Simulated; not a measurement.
**Ionisation energy and size from Ar³⁺ to Cu³⁺**

Aim: how ionisation energy and size change along these elements, and how far this level of theory lands from NIST. Each species and its ion are run in their NIST ground configurations.

Program: a radial shooting solver on a logarithmic mesh, Libxc functionals. Level of theory: Dirac Kohn-Sham, PBE, spin-unpolarised, spherical densities, finite nucleus; open shells fill j = l - 1/2 first. These are calculated values, not measurements, unless marked.

**What was measured.**

NIST Atomic Spectra Database reports: ionisation energy of Sc³⁺ 73.4894 eV; ionisation energy of Ti³⁺ 43.2672 eV; ionisation energy of V³⁺ 46.709 ± 0.005 eV; ionisation energy of Fe³⁺ 54.91 ± 0.04 eV.

How close the calculation comes is told below.

**1. What is computed**

```
species : Ar³⁺, K³⁺, Ca³⁺, Sc³⁺, Ti³⁺, V³⁺, Cr³⁺, Mn³⁺, Fe³⁺, Co³⁺, Ni³⁺, Cu³⁺
runs    : 24, each species and its next ion
```

In the logs a row gives level, spin channel, occupation and eigenvalue; Etot, Ekin, Encl (electron-nucleus), Eh (Hartree) and Exc are energies, all in hartree; err is the last residual, it the number of iterations.

**2. Ar³⁺, [Ne] 3s2 3p3**

Input:

```text
Z 18
configuration [Ne] 3s2 3p3
relativity Dirac
functional pbe,pbe
spin unpolarised
j_filling energy
nucleus finite rms 3.4274 fm
c 137.035999084
```

The log of the run:

```text
1s1/2   1   2.0000        -116.48524477
2s1/2   1   2.0000         -12.67848308
2p1/2   1   2.0000         -10.27470276
2p3/2   1   4.0000         -10.19216293
3s1/2   1   2.0000          -2.40900925
3p1/2   1   2.0000          -1.84021194
3p3/2   1   1.0000          -1.83107979
Etot -526.032229270099
Ekin 529.3321929589157
Encl -1230.6077048595082
Eh 204.66766725135372
Exc -29.42438462086025
err 2.981075308762771e-09
it 14
```

Highest occupied level: 3p3/2 at -49.826 eV.

Radial moments (bohr):

| level | occupation | energy (eV) | <r> | outermost maximum (interpolated) | 90 % within | nodes |
| --- | --- | --- | --- | --- | --- | --- |
| 1s1/2 | 2 | -3169.7 | 0.08572 | 0.0561 | 0.153 | 0 |
| 2s1/2 | 2 | -345.00 | 0.4132 | 0.338 | 0.645 | 1 |
| 2p1/2 | 2 | -279.59 | 0.3740 | 0.279 | 0.620 | 0 |
| 2p3/2 | 4 | -277.34 | 0.3764 | 0.281 | 0.623 | 0 |
| 3s1/2 | 2 | -65.552 | 1.291 | 1.13 | 1.92 | 2 |
| 3p1/2 | 2 | -50.075 | 1.393 | 1.20 | 2.11 | 1 |
| 3p3/2 | 1 | -49.826 | 1.399 | 1.20 | 2.12 | 1 |

Radial density 4πr²ρ:

| r (bohr) | 4πr²ρ (e/bohr) |
| --- | --- |
| 0.00315 | 0.4540 |
| 0.00448 | 0.8696 |
| 0.00638 | 1.632 |
| 0.00907 | 2.977 |
| 0.0129 | 5.214 |
| 0.0185 | 8.710 |
| 0.0263 | 13.24 |
| 0.0374 | 17.96 |
| 0.0531 | 20.82 |
| 0.0755 | 19.84 |
| 0.108 | 15.96 |
| 0.154 | 14.64 |
| 0.219 | 18.56 |
| 0.311 | 20.86 |
| 0.443 | 14.46 |
| 0.634 | 5.901 |
| 0.902 | 4.210 |
| 1.28 | 4.344 |
| 1.82 | 1.992 |
| 2.59 | 0.3190 |
| 3.72 | 0.01251 |

**3. Ar⁴⁺, [Ne] 3s2 3p2**

Changes since step 2:

```diff
@@ -1,3 +1,3 @@
 Z 18
-configuration [Ne] 3s2 3p3
+configuration [Ne] 3s2 3p2
 relativity Dirac
```

The log of the run:

```text
1s1/2   1   2.0000        -117.25934966
2s1/2   1   2.0000         -13.40908835
2p1/2   1   2.0000         -11.01045683
2p3/2   1   4.0000         -10.92761762
3s1/2   1   2.0000          -2.99789396
3p1/2   1   2.0000          -2.41239036
3p3/2   1   0.0000          -2.40225540
Etot -523.9185409770522
Ekin 527.259164901284
Encl -1216.7781466029674
Eh 194.46733856253934
Exc -28.866897837908176
err 2.790455375319039e-09
it 14
```

Ionisation energy of Ar³⁺: 57.516 eV.

**4. K³⁺, [Ne] 3s2 3p4**

Input:

```text
Z 19
configuration [Ne] 3s2 3p4
relativity Dirac
functional pbe,pbe
spin unpolarised
j_filling energy
nucleus finite rms 3.4349 fm
c 137.035999084
```

The log of the run:

```text
1s1/2   1   2.0000        -131.03726156
2s1/2   1   2.0000         -14.54525748
2p1/2   1   2.0000         -11.92971162
2p3/2   1   4.0000         -11.82301645
3s1/2   1   2.0000          -2.65962809
3p1/2   1   2.0000          -2.02037376
3p3/2   1   2.0000          -2.00831231
Etot -599.041642611263
Ekin 603.3015957560585
Encl -1402.9575672444068
Eh 232.78186541767386
Exc -32.16753654058852
err 2.3160564296666636e-09
it 14
```

The top filled level is 3p3/2, -54.649 eV.

**5. K⁴⁺, [Ne] 3s2 3p3**

Changes since step 4:

```diff
@@ -1,3 +1,3 @@
 Z 19
-configuration [Ne] 3s2 3p4
+configuration [Ne] 3s2 3p3
 relativity Dirac
```

The log of the run:

```text
1s1/2   1   2.0000        -131.85168720
2s1/2   1   2.0000         -15.31509180
2p1/2   1   2.0000         -12.70512024
2p3/2   1   4.0000         -12.59808758
3s1/2   1   2.0000          -3.28855985
3p1/2   1   2.0000          -2.63309150
3p3/2   1   1.0000          -2.61984585
Etot -596.7307045006229
Ekin 601.0341174503694
Encl -1387.5854405750244
Eh 221.37438625607444
Exc -31.55376763204236
err 2.2067551138747087e-09
it 14
```

Ionisation energy of K³⁺: 62.884 eV.

**6. Ca³⁺, [Ne] 3s2 3p5**

Input:

```text
Z 20
configuration [Ne] 3s2 3p5
relativity Dirac
functional pbe,pbe
spin unpolarised
j_filling energy
nucleus finite rms 3.4776 fm
c 137.035999084
```

The log of the run:

```text
1s1/2   1   2.0000        -146.46359607
2s1/2   1   2.0000         -16.53469644
2p1/2   1   2.0000         -13.70337165
2p3/2   1   4.0000         -13.56757428
3s1/2   1   2.0000          -2.91507167
3p1/2   1   2.0000          -2.20251908
3p3/2   1   3.0000          -2.18688008
Etot -677.7837701356722
Ekin 683.1930826998882
Encl -1589.5382455466233
Eh 263.6161116181694
Exc -35.05471890710646
err 2.155857504341566e-09
it 14
```

Highest occupied level: 3p3/2 at -59.508 eV.

**7. Ca⁴⁺, [Ne] 3s2 3p4**

Changes since step 6:

```diff
@@ -1,3 +1,3 @@
 Z 20
-configuration [Ne] 3s2 3p5
+configuration [Ne] 3s2 3p4
 relativity Dirac
```

The log of the run:

```text
1s1/2   1   2.0000        -147.31801760
2s1/2   1   2.0000         -17.34353797
2p1/2   1   2.0000         -14.51817349
2p3/2   1   4.0000         -14.38199767
3s1/2   1   2.0000          -3.58299627
3p1/2   1   2.0000          -2.85464656
3p3/2   1   2.0000          -2.83761791
Etot -675.2747829667428
Ekin 680.7303056843875
Encl -1572.5501118184438
Eh 250.9309619405076
Exc -34.38593877319403
err 3.4367780848072647e-09
it 13
```

E(Ca⁴⁺) − E(Ca³⁺) = 68.273 eV.

**8. Sc³⁺, [Ar]**

Input:

```text
Z 21
configuration [Ar]
relativity Dirac
functional pbe,pbe
spin unpolarised
j_filling energy
nucleus finite rms 3.5459 fm
c 137.035999084
```

The log of the run:

```text
1s1/2   1   2.0000        -162.76732126
2s1/2   1   2.0000         -18.64784963
2p1/2   1   2.0000         -15.59665775
2p3/2   1   4.0000         -15.42617047
3s1/2   1   2.0000          -3.17590324
3p1/2   1   2.0000          -2.38717945
3p3/2   1   4.0000          -2.36722636
Etot -762.42463518969
Ekin 769.1971909332447
Encl -1790.8509832341424
Eh 297.3178500799957
Exc -38.08869296878785
err 3.943483289998946e-09
it 13
```

The top filled level is 3p3/2, -64.416 eV.

**9. Sc⁴⁺, [Ne] 3s2 3p5**

Changes since step 8:

```diff
@@ -1,3 +1,3 @@
 Z 21
-configuration [Ar]
+configuration [Ne] 3s2 3p5
 relativity Dirac
```

The log of the run:

```text
1s1/2   1   2.0000        -163.66145166
2s1/2   1   2.0000         -19.49549593
2p1/2   1   2.0000         -16.45061731
2p3/2   1   4.0000         -16.27970775
3s1/2   1   2.0000          -3.88208385
3p1/2   1   2.0000          -3.07792922
3p3/2   1   3.0000          -3.05635642
Etot -759.7162033879414
Ekin 766.5377156471982
Encl -1772.1732974395134
Eh 283.28505209171846
Exc -37.36567368734464
err 2.9794686303160973e-09
it 13
```

Ionisation energy of Sc³⁺: 73.700 eV.

**10. Ti³⁺, [Ar] 3d1**

Input:

```text
Z 22
configuration [Ar] 3d1
relativity Dirac
functional pbe,pbe
spin unpolarised
j_filling energy
nucleus finite rms 3.5921 fm
c 137.035999084
```

The log of the run:

```text
1s1/2   1   2.0000        -180.12844238
2s1/2   1   2.0000         -20.97627382
2p1/2   1   2.0000         -17.71062629
2p3/2   1   4.0000         -17.49856474
3s1/2   1   2.0000          -3.49203236
3p1/2   1   2.0000          -2.62268216
3p3/2   1   4.0000          -2.59729044
3d3/2   1   1.0000          -1.27599466
3d5/2   1   0.0000          -1.27367261
Etot -851.8135316104095
Ekin 860.1935038466553
Encl -2003.3213565395718
Eh 332.4225516667731
Exc -41.10823058426631
err 2.363709101112367e-09
it 13
```

Highest occupied level: 3d3/2 at -34.722 eV.

**11. Ti⁴⁺, [Ar]**

Changes since step 10:

```diff
@@ -1,3 +1,3 @@
 Z 22
-configuration [Ar] 3d1
+configuration [Ar]
 relativity Dirac
```

The log of the run:

```text
1s1/2   1   2.0000        -180.88522750
2s1/2   1   2.0000         -21.77199837
2p1/2   1   2.0000         -18.50341496
2p3/2   1   4.0000         -18.29149810
3s1/2   1   2.0000          -4.18644043
3p1/2   1   2.0000          -3.30353169
3p3/2   1   4.0000          -3.27655802
Etot -850.221461814074
Ekin 858.6492326280938
Encl -1986.960329294777
Eh 318.5850920319851
Exc -40.49545717937593
err 3.2401297793349566e-09
it 13
```

E(Ti⁴⁺) − E(Ti³⁺) = 43.322 eV.

**12. V³⁺, [Ar] 3d2**

Input:

```text
Z 23
configuration [Ar] 3d2
relativity Dirac
functional pbe,pbe
spin unpolarised
j_filling energy
nucleus finite rms 3.6002 fm
c 137.035999084
```

The log of the run:

```text
1s1/2   1   2.0000        -198.38188505
2s1/2   1   2.0000         -23.42478835
2p1/2   1   2.0000         -19.94215092
2p3/2   1   4.0000         -19.68131376
3s1/2   1   2.0000          -3.81305313
3p1/2   1   2.0000          -2.86063672
3p3/2   1   4.0000          -2.82882963
3d3/2   1   2.0000          -1.35931656
3d5/2   1   0.0000          -1.35621577
Etot -947.1466667024583
Ekin 957.4002206288615
Encl -2230.9072193047823
Eh 370.6285717589555
Exc -44.26823978549302
err 4.1519413876136463e-10
it 15
```

3d3/2 is the highest filled level (-36.989 eV).

**13. V⁴⁺, [Ar] 3d1**

Changes since step 12:

```diff
@@ -1,3 +1,3 @@
 Z 23
-configuration [Ar] 3d2
+configuration [Ar] 3d1
 relativity Dirac
```

The log of the run:

```text
1s1/2   1   2.0000        -199.15801249
2s1/2   1   2.0000         -24.23710165
2p1/2   1   2.0000         -20.75174538
2p3/2   1   4.0000         -20.49105815
3s1/2   1   2.0000          -4.52897150
3p1/2   1   2.0000          -3.56417922
3p3/2   1   4.0000          -3.53065619
3d3/2   1   1.0000          -2.02974017
3d5/2   1   0.0000          -2.02611813
Etot -945.4593487673242
Ekin 955.7624182692532
Encl -2213.3418069608965
Eh 355.74868496181006
Exc -43.62864503749096
err 1.2340205299420487e-09
it 14
```

E(V⁴⁺) − E(V³⁺) = 45.914 eV.

**14. Cr³⁺, [Ar] 3d3**

Input:

```text
Z 24
configuration [Ar] 3d3
relativity Dirac
functional pbe,pbe
spin unpolarised
j_filling energy
nucleus finite rms 3.6452 fm
c 137.035999084
```

The log of the run:

```text
1s1/2   1   2.0000        -217.53196271
2s1/2   1   2.0000         -25.99569812
2p1/2   1   2.0000         -22.29342091
2p3/2   1   4.0000         -21.97580603
3s1/2   1   2.0000          -4.14019248
3p1/2   1   2.0000          -3.10210656
3p3/2   1   4.0000          -3.06279834
3d3/2   1   3.0000          -1.43899000
3d5/2   1   0.0000          -1.43494293
Etot -1048.5742291257425
Ekin 1060.99698691523
Encl -2474.0670582178564
Eh 412.0659745176674
Exc -47.57013234078365
err 3.5468196983936106e-10
it 15
```

Highest occupied level: 3d3/2 at -39.157 eV.

**15. Cr⁴⁺, [Ar] 3d2**

Changes since step 14:

```diff
@@ -1,3 +1,3 @@
 Z 24
-configuration [Ar] 3d3
+configuration [Ar] 3d2
 relativity Dirac
```

The log of the run:

```text
1s1/2   1   2.0000        -218.32805724
2s1/2   1   2.0000         -26.82572095
2p1/2   1   2.0000         -23.12088346
2p3/2   1   4.0000         -22.80342593
3s1/2   1   2.0000          -4.87817216
3p1/2   1   2.0000          -3.82868914
3p3/2   1   4.0000          -3.78752099
3d3/2   1   2.0000          -2.13337306
3d5/2   1   0.0000          -2.12872427
Etot -1046.7953603218357
Ekin 1059.2694892341042
Encl -2455.244181595165
Eh 396.0825822281947
Exc -46.90325018896942
err 3.727067670220184e-09
it 14
```

Ionisation energy of Cr³⁺: 48.405 eV.

**16. Mn³⁺, [Ar] 3d4**

Input:

```text
Z 25
configuration [Ar] 3d4
relativity Dirac
functional pbe,pbe
spin unpolarised
j_filling energy
nucleus finite rms 3.7057 fm
c 137.035999084
```

The log of the run:

```text
1s1/2   1   2.0000        -237.58304559
2s1/2   1   2.0000         -28.69110895
2p1/2   1   2.0000         -24.76643882
2p3/2   1   4.0000         -24.38319651
3s1/2   1   2.0000          -4.47448062
3p1/2   1   2.0000          -3.34797880
3p3/2   1   4.0000          -3.29996675
3d3/2   1   4.0000          -1.51562712
3d5/2   1   0.0000          -1.51044590
Etot -1156.2471522665087
Ekin 1171.1662417313405
Encl -2733.264024242784
Eh 456.8662371412962
Exc -51.01560689636106
err 3.2338731069556337e-10
it 15
```

Highest occupied level: 3d3/2 at -41.242 eV.

**17. Mn⁴⁺, [Ar] 3d3**

Changes since step 16:

```diff
@@ -1,3 +1,3 @@
 Z 25
-configuration [Ar] 3d4
+configuration [Ar] 3d3
 relativity Dirac
```

The log of the run:

```text
1s1/2   1   2.0000        -238.39943512
2s1/2   1   2.0000         -29.53952961
2p1/2   1   2.0000         -25.61241525
2p3/2   1   4.0000         -25.22933945
3s1/2   1   2.0000          -5.23478138
3p1/2   1   2.0000          -4.09771334
3p3/2   1   4.0000          -4.04768899
3d3/2   1   3.0000          -2.23375769
3d5/2   1   0.0000          -2.22788654
Etot -1154.379868691161
Ekin 1169.3522766944393
Encl -2713.1358830957015
Eh 439.72501269473213
Exc -50.32127498463089
err 1.1622136700187911e-09
it 15
```

E(Mn⁴⁺) − E(Mn³⁺) = 50.811 eV.

**18. Fe³⁺, [Ar] 3d5**

Input:

```text
Z 26
configuration [Ar] 3d5
relativity Dirac
functional pbe,pbe
spin unpolarised
j_filling energy
nucleus finite rms 3.7377 fm
c 137.035999084
```

The log of the run:

```text
1s1/2   1   2.0000        -258.54184846
2s1/2   1   2.0000         -31.51507872
2p1/2   1   2.0000         -27.36523802
2p3/2   1   4.0000         -26.90661722
3s1/2   1   2.0000          -4.81764944
3p1/2   1   2.0000          -3.59983164
3p3/2   1   4.0000          -3.54177747
3d3/2   1   4.0000          -1.59043859
3d5/2   1   1.0000          -1.58390975
Etot -1270.3105552686695
Ekin 1288.0738575007651
Encl -3008.909287536154
Eh 505.12945320639454
Exc -54.60457843967532
err 5.839463645217119e-10
it 15
```

Highest occupied level: 3d5/2 at -43.100 eV.

**19. Fe⁴⁺, [Ar] 3d4**

Changes since step 18:

```diff
@@ -1,3 +1,3 @@
 Z 26
-configuration [Ar] 3d5
+configuration [Ar] 3d4
 relativity Dirac
```

The log of the run:

```text
1s1/2   1   2.0000        -259.37638053
2s1/2   1   2.0000         -32.38016024
2p1/2   1   2.0000         -28.22789158
2p3/2   1   4.0000         -27.76945375
3s1/2   1   2.0000          -5.59946292
3p1/2   1   2.0000          -4.37183205
3p3/2   1   4.0000          -4.31161742
3d3/2   1   4.0000          -2.33129260
3d5/2   1   0.0000          -2.32398155
Etot -1268.3641010733534
Ekin 1286.1955867451873
Encl -2987.489149519576
Eh 486.8142349476044
Exc -53.88477324656908
err 3.626884833401436e-10
it 15
```

Ionisation energy of Fe³⁺: 52.966 eV.

**20. Co³⁺, [Ar] 3d6**

Input:

```text
Z 27
configuration [Ar] 3d6
relativity Dirac
functional pbe,pbe
spin unpolarised
j_filling energy
nucleus finite rms 3.7875 fm
c 137.035999084
```

The log of the run:

```text
1s1/2   1   2.0000        -280.41116373
2s1/2   1   2.0000         -34.46778176
2p1/2   1   2.0000         -30.08988245
2p3/2   1   4.0000         -29.54519008
3s1/2   1   2.0000          -5.16969732
3p1/2   1   2.0000          -3.85760170
3p3/2   1   4.0000          -3.78804226
3d3/2   1   4.0000          -1.66320243
3d5/2   1   2.0000          -1.65509112
Etot -1390.9199804404925
Ekin 1411.9172042402715
Encl -3301.510817483049
Eh 557.0140323299174
Exc -58.3403995276326
err 2.549453845116892e-10
it 15
```

The top filled level is 3d5/2, -45.037 eV.

**21. Co⁴⁺, [Ar] 3d5**

Changes since step 20:

```diff
@@ -1,3 +1,3 @@
 Z 27
-configuration [Ar] 3d6
+configuration [Ar] 3d5
 relativity Dirac
```

The log of the run:

```text
1s1/2   1   2.0000        -281.26600458
2s1/2   1   2.0000         -35.35177244
2p1/2   1   2.0000         -30.97150079
2p3/2   1   4.0000         -30.42700392
3s1/2   1   2.0000          -5.97381031
3p1/2   1   2.0000          -4.65253458
3p3/2   1   4.0000          -4.58065055
3d3/2   1   4.0000          -2.42720956
3d5/2   1   1.0000          -2.41821299
Etot -1388.89091012145
Ekin 1409.95974558001
Encl -3278.7061326532357
Eh 537.448939702145
Exc -57.593462750369056
err 3.8586721088564353e-10
it 15
```

Ionisation energy of Co³⁺: 55.214 eV.

**22. Ni³⁺, [Ar] 3d7**

Input:

```text
Z 28
configuration [Ar] 3d7
relativity Dirac
functional pbe,pbe
spin unpolarised
j_filling energy
nucleus finite rms 3.7757 fm
c 137.035999084
```

The log of the run:

```text
1s1/2   1   2.0000        -303.19570977
2s1/2   1   2.0000         -37.55094552
2p1/2   1   2.0000         -32.94202468
2p3/2   1   4.0000         -32.29957218
3s1/2   1   2.0000          -5.53123383
3p1/2   1   2.0000          -4.12181455
3p3/2   1   4.0000          -4.03914707
3d3/2   1   4.0000          -1.73421155
3d5/2   1   3.0000          -1.72425810
Etot -1518.2278804627153
Ekin 1542.885282442659
Encl -3611.5434132313007
Eh 612.6552709062496
Exc -62.225020580323104
err 5.689661303873612e-10
it 15
```

The top filled level is 3d5/2, -46.919 eV.

**23. Ni⁴⁺, [Ar] 3d6**

Changes since step 22:

```diff
@@ -1,3 +1,3 @@
 Z 28
-configuration [Ar] 3d7
+configuration [Ar] 3d6
 relativity Dirac
```

The log of the run:

```text
1s1/2   1   2.0000        -304.07083656
2s1/2   1   2.0000         -38.45399748
2p1/2   1   2.0000         -33.84274110
2p3/2   1   4.0000         -33.20049788
3s1/2   1   2.0000          -6.35757254
3p1/2   1   2.0000          -4.93953284
3p3/2   1   4.0000          -4.85437047
3d3/2   1   4.0000          -2.52108486
3d5/2   1   2.0000          -2.51013487
Etot -1516.1183552734071
Ekin 1540.8509198036165
Encl -3587.3142826934927
Eh 591.7961281258679
Exc -61.451120509398784
err 8.469168422877152e-10
it 15
```

E(Ni⁴⁺) − E(Ni³⁺) = 57.403 eV.

**24. Cu³⁺, [Ar] 3d8**

Input:

```text
Z 29
configuration [Ar] 3d8
relativity Dirac
functional pbe,pbe
spin unpolarised
j_filling energy
nucleus finite rms 3.8823 fm
c 137.035999084
```

The log of the run:

```text
1s1/2   1   2.0000        -326.90000621
2s1/2   1   2.0000         -40.76621542
2p1/2   1   2.0000         -35.92327421
2p3/2   1   4.0000         -35.17032643
3s1/2   1   2.0000          -5.90279407
3p1/2   1   2.0000          -4.39293674
3p3/2   1   4.0000          -4.29541113
3d3/2   1   4.0000          -1.80370788
3d5/2   1   4.0000          -1.79162647
Etot -1652.3866201963651
Ekin 1681.1670660824923
Encl -3939.482578101698
Eh 672.1892786267983
Exc -66.26038680395745
err 3.5309082676490065e-10
it 15
```

3d5/2 is the highest filled level (-48.753 eV).

**25. Cu⁴⁺, [Ar] 3d7**

Changes since step 24:

```diff
@@ -1,3 +1,3 @@
 Z 29
-configuration [Ar] 3d8
+configuration [Ar] 3d7
 relativity Dirac
```

The log of the run:

```text
1s1/2   1   2.0000        -327.79534965
2s1/2   1   2.0000         -41.68840234
2p1/2   1   2.0000         -36.84314780
2p3/2   1   4.0000         -36.09042419
3s1/2   1   2.0000          -6.75124265
3p1/2   1   2.0000          -5.23326423
3p3/2   1   4.0000          -5.13306767
3d3/2   1   4.0000          -2.61316055
3d5/2   1   3.0000          -2.59996285
Etot -1650.1985861865835
Ekin 1679.0578662416292
Encl -3913.7904872401914
Eh 649.9937599511707
Exc -65.45972513919203
err 4.365973883252541e-10
it 15
```

Ionisation energy of Cu³⁺: 59.539 eV.

**26. Summary of results**

| species | configuration | Δ-SCF (eV) | NIST (eV) | −ε(HOMO) (eV) | its level | widest level | its <r> (bohr) |
| --- | --- | --- | --- | --- | --- | --- | --- |
| Ar³⁺ | [Ne] 3s2 3p3 | 57.516 | 59.6 (semi-emp.) | 49.826 | 3p3/2 | 3p3/2 | 1.40 |
| K³⁺ | [Ne] 3s2 3p4 | 62.884 | 60.92 (semi-emp.) | 54.649 | 3p3/2 | 3p3/2 | 1.30 |
| Ca³⁺ | [Ne] 3s2 3p5 | 68.273 | 67.273 (semi-emp.) | 59.508 | 3p3/2 | 3p3/2 | 1.21 |
| Sc³⁺ | [Ar] | 73.700 | 73.489 (exp.) | 64.416 | 3p3/2 | 3p3/2 | 1.13 |
| Ti³⁺ | [Ar] 3d1 | 43.322 | 43.267 (exp.) | 34.722 | 3d3/2 | 3d3/2 | 1.26 |
| V³⁺ | [Ar] 3d2 | 45.914 | 46.709 (exp.) | 36.989 | 3d3/2 | 3d3/2 | 1.18 |
| Cr³⁺ | [Ar] 3d3 | 48.405 | 49.16 (semi-emp.) | 39.157 | 3d3/2 | 3d3/2 | 1.11 |
| Mn³⁺ | [Ar] 3d4 | 50.811 | 51.2 (semi-emp.) | 41.242 | 3d3/2 | 3d3/2 | 1.04 |
| Fe³⁺ | [Ar] 3d5 | 52.966 | 54.91 (exp.) | 43.100 | 3d5/2 | 3d5/2 | 0.991 |
| Co³⁺ | [Ar] 3d6 | 55.214 | 51.3 (semi-emp.) | 45.037 | 3d5/2 | 3d5/2 | 0.942 |
| Ni³⁺ | [Ar] 3d7 | 57.403 | 54.9 (semi-emp.) | 46.919 | 3d5/2 | 3d5/2 | 0.898 |
| Cu³⁺ | [Ar] 3d8 | 59.539 | 57.38 (semi-emp.) | 48.753 | 3d5/2 | 3d5/2 | 0.858 |

Reference values: NIST Atomic Spectra Database (exp. measured, semi-emp. semi-empirical, theory a theoretical value adopted there). By these runs, which need not match the measured order, Sc³⁺ holds its electron most tightly (73.700 eV) and Ti³⁺ least (43.322 eV); the widest outer orbital is the 3p3/2 of Ar³⁺. The Δ-SCF values miss the measured or semi-empirical entries by +0.8 % in the signed mean; the largest miss is +7.7 % (Co³⁺). Spin polarisation and multiplet splitting are left out, so open shells lie too high by an amount that depends on their filling.

Time and hardware: 24 timed runs behind this needed 0.05 to 0.07 s of wall time each (median 0.06 s), on one thread (processor not recorded).
